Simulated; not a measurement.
# AlHCl4: a trial structure relaxed, part 2 of 2

The task: take a trial cell of AlHCl4 to zero force and stress.

DFT PBE, scalar-relativistic, plane waves, PAW. Earlier steps stand in the parts before.

## Step 4: What came out

The summary covers parts 1 to 2. Changes of volume or cell count from the first structure of part 1.

```
                                                              quantity                                                                      value
                                symmetry at the end (tolerance 0.05 Å)                                                space group F-43m (No. 216)
                                                     conventional cell  a = 8.310 Å, b = 8.310 Å, c = 8.310 Å, α = 90.00°, β = 90.00°, γ = 90.00°
                                                                volume                                                              23.91 Å³/atom
energy over the elements (uncorrected; H, N, O, F and Cl as molecules)                                                              +0.84 eV/atom
                                                       gap on the mesh                                                               none (metal)
```

**Reading.** The space group F-43m (No. 216) is kept, and the volume per atom grows by 2.6 % from the first guess. The formation energy is positive, so the separate elements lie lower. No finished test with a distortion of lower symmetry is shown, so the end may be a saddle point. The final runs have no spin polarisation, so no magnetic state was tried and one may lie lower.

Wall time of the runs with 6 atoms in the input, where recorded: PBE single point, 4 s; PBE cell relaxation, 40 s. They ran on one thread of Intel Xeon at 2.7 GHz. Launch command: `dft run input.yaml --threads 1 --pin off --max-ram 2560MiB --backend cpu --events-out ev --progress --plain --runs-dir out`. This isn't a like-for-like benchmark. The hosts were shared with other jobs. The program was a development build.
